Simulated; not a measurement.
**The cluster Cu₃Te₆ (doublet): reading failed and doubtful runs**

2 inputs were typed for the cluster Cu₃Te₆ (doublet). Each is run as it stands; the log then has to tell whether the result can be used.

The runs use an electronic-structure code, Gaussian basis; the settings change from run to run.

7 further runs of the same task are left out: 7 that didn't finish.

## 1. The molecule

The geometry comes from an earlier relaxation with PBE-D4/def2-SVP; it is a stationary point, not always the lowest conformer. Te takes a core potential in def2 sets; no spin-orbit term is included.

9 atoms, charge 0, spin multiplicity 2.

Atoms are counted from 1 here; the program's logs count them from 0.

Bond lengths: Cu1–Te4 2.654 Å, Cu1–Te6 2.556 Å, Cu1–Te7 2.656 Å, Cu2–Te4 2.552 Å, Cu2–Te5 2.673 Å, Cu2–Te8 2.568 Å, Cu3–Te5 2.505 Å, Cu3–Te6 2.536 Å, Cu3–Te8 2.712 Å, Te4–Te9 2.800 Å, Te5–Te7 2.844 Å, Te6–Te8 2.834 Å, Te7–Te9 2.757 Å. Angles: Te4–Cu1–Te6 121.1°, Te4–Cu1–Te7 96.5°, Te6–Cu1–Te7 139.5°, Te4–Cu2–Te5 116.6°, Te4–Cu2–Te8 118.7°, Te5–Cu2–Te8 115.0°, Te5–Cu3–Te6 147.7°, Te5–Cu3–Te8 115.8°, Te6–Cu3–Te8 65.3°, Cu1–Te4–Cu2 58.7°, Cu1–Te4–Te9 84.3°, Cu2–Te4–Te9 100.7°, Cu2–Te5–Cu3 57.3°, Cu2–Te5–Te7 88.6°, Cu3–Te5–Te7 86.7°, Cu1–Te6–Cu3 59.2°, Cu1–Te6–Te8 87.9°, Cu3–Te6–Te8 60.4° and more.

## 2. Try 1

in.yaml reads:

```yaml
crystal:
  periodic: [false, false, false]
  atoms:
    - {symbol: Cu, position_ang: [0.196411, 0.115567, -1.207503]}
    - {symbol: Cu, position_ang: [0.334009, 0.546650, 1.305433]}
    - {symbol: Cu, position_ang: [1.027645, -1.653492, 0.377259]}
    - {symbol: Te, position_ang: [-0.465359, 2.468009, -0.171624]}
    - {symbol: Te, position_ang: [-1.246507, -1.605818, 1.426654]}
    - {symbol: Te, position_ang: [2.635010, -0.643669, -1.304112]}
    - {symbol: Te, position_ang: [-2.242701, -0.933056, -1.150434]}
    - {symbol: Te, position_ang: [2.850808, 0.052637, 1.434513]}
    - {symbol: Te, position_ang: [-3.089317, 1.653181, -0.710196]}
basis:
  gaussian: {orbitals: def2-TZVPP, final_grid: {core_spheres: 8, valence_spheres: 7, degree: 23}}
total_charge: 1
magnetization: {spin_polarized: true, initial_magnetization: 0}
hamiltonian: {xc: {name: HSE06}, dispersion: d3bjatm}
output: {forces: true}
```

Command:

```console
dft run in.yaml --threads 4 --pin off --events-out ev --progress --plain --max-ram 6963MiB
```

The program printed:

```text
Functional definition: HSE06
  name "HSE06"
  cite "Heyd, Scuseria & Ernzerhof, J. Chem. Phys. 118, 8207 (2003) doi:10.1063/1.1564060"
  cite "Krukau, Vydrov, Izmaylov & Scuseria, J. Chem. Phys. 125, 224106 (2006) doi:10.1063/1.2404663"
  cite "Heyd & Scuseria, J. Chem. Phys. 120, 7274 (2004) doi:10.1063/1.1668634"
  cite "Ernzerhof & Perdew, J. Chem. Phys. 109, 3313 (1998) doi:10.1063/1.476928"
  cite "Perdew, Burke & Ernzerhof, Phys. Rev. Lett. 77, 3865 (1996) doi:10.1103/PhysRevLett.77.3865"
  parent pbe
  parameter a = 0.25
  parameter omega = 0.11/bohr
  # The whole range is PBE's own exchange, as in plane waves. The composition of these papers is wPBEh.
  exchange = pbe_x - a*pbe_x_sr(omega) + a*exact_x_sr(omega)
  correlation = pbe_c
4239 factors; integrals over basis functions are off by at most 4.4e-4 eV
137 factors; integrals over basis functions are off by at most 4.4e-7 eV
Error: with its mean field the run needs 14.22 GiB of memory, and 6.79 GiB are given
refused for memory
```

Wall time 17 s (4 threads of Arm Neoverse V2, shared host); peak memory 2.7 GiB.

Diagnosis: It says: «with its mean field the run needs 14.22 GiB of memory, and 6.79 GiB are given» The run needs more memory than it was given. It asks for 14.22 GiB, and 6.79 GiB are there. What to do: raise the memory limit. The input also asks for charge 1 and multiplicity 1, not those of the species named; set them back first.

## 3. Try 2

in.yaml reads:

```yaml
crystal:
  periodic: [false, false, false]
  atoms:
    - {symbol: Cu, position_ang: [0.206232, 0.121346, -1.267878]}
    - {symbol: Cu, position_ang: [0.350710, 0.573983, 1.370704]}
    - {symbol: Cu, position_ang: [1.079028, -1.736166, 0.396122]}
    - {symbol: Te, position_ang: [-0.488627, 2.591410, -0.180205]}
    - {symbol: Te, position_ang: [-1.308833, -1.686109, 1.497986]}
    - {symbol: Te, position_ang: [2.766761, -0.675852, -1.369317]}
    - {symbol: Te, position_ang: [-2.354836, -0.979709, -1.207956]}
    - {symbol: Te, position_ang: [2.993348, 0.055268, 1.506239]}
    - {symbol: Te, position_ang: [-3.243783, 1.735840, -0.745706]}
basis:
  gaussian: {orbitals: def2-TZVPP}
magnetization: {spin_polarized: true, initial_magnetization: 1}
hamiltonian: {xc: {name: TPSS}}
scf: {omitted_lower_state_checks: [starts]}
output: {forces: true}
```

Same command.

The program printed:

```text
Error: YAML parse error: error: line 16 column 19: hamiltonian.xc: no functional is named "TPSS"; the names, which are not case-sensitive, are SVWN5, SPW92, PBE, PBE0, PBEsol, revPBE, revPBE0, RPBE, rPW86-PBE, HSE06, wPBEh, LC-wPBE, HISS, HF, BLYP, B3LYP, B3LYP5, BHLYP, CAM-B3LYP, r2SCAN, r2SCANh, r2SCAN0, r2SCAN50, B97, wB97, wB97X, wB97X-V, B97M-V, wB97M-V, B2PLYP, B2GP-PLYP, PBE0-DH, PBE-QIDH
  --> <input>:16:19
   |
14 |   gaussian: {orbitals: def2-TZVPP}
15 | magnetization: {spin_polarized: true, initial_magnetization: 1}
16 | hamiltonian: {xc: {name: TPSS}}
   |                   ^ hamiltonian.xc: no functional is named "TPSS"; the names, which are not case-sensitive, are SVWN5, SPW92, PBE, PBE0, PBEsol, revPBE, revPBE0, RPBE, rPW86-PBE, HSE06, wPBEh, LC-wPBE, HISS, HF, BLYP, B3LYP, B3LYP5, BHLYP, CAM-B3LYP, r2SCAN, r2SCANh, r2SCAN0, r2SCAN50, B97, wB97, wB97X, wB97X-V, B97M-V, wB97M-V, B2PLYP, B2GP-PLYP, PBE0-DH, PBE-QIDH
17 | scf: {omitted_lower_state_checks: [starts]}
18 | output: {forces: true}
   |
```

Wall time 0.05 s (4 threads of Arm Neoverse V2, shared host).

What is wrong: The program refused the input. The method's name isn't one that the program takes here. Its coordinates are also moved off the relaxed structure. Fix: name a functional that the program knows.

## 4. Summary

```csv
try,level,ended,cause,time
1,HSE06/def2-TZVPP,refused,the run needs more memory than it was given,17 s
2,TPSS/def2-TZVPP,refused,the method's name isn't one that the program takes here,0.05 s
```

2 refused.
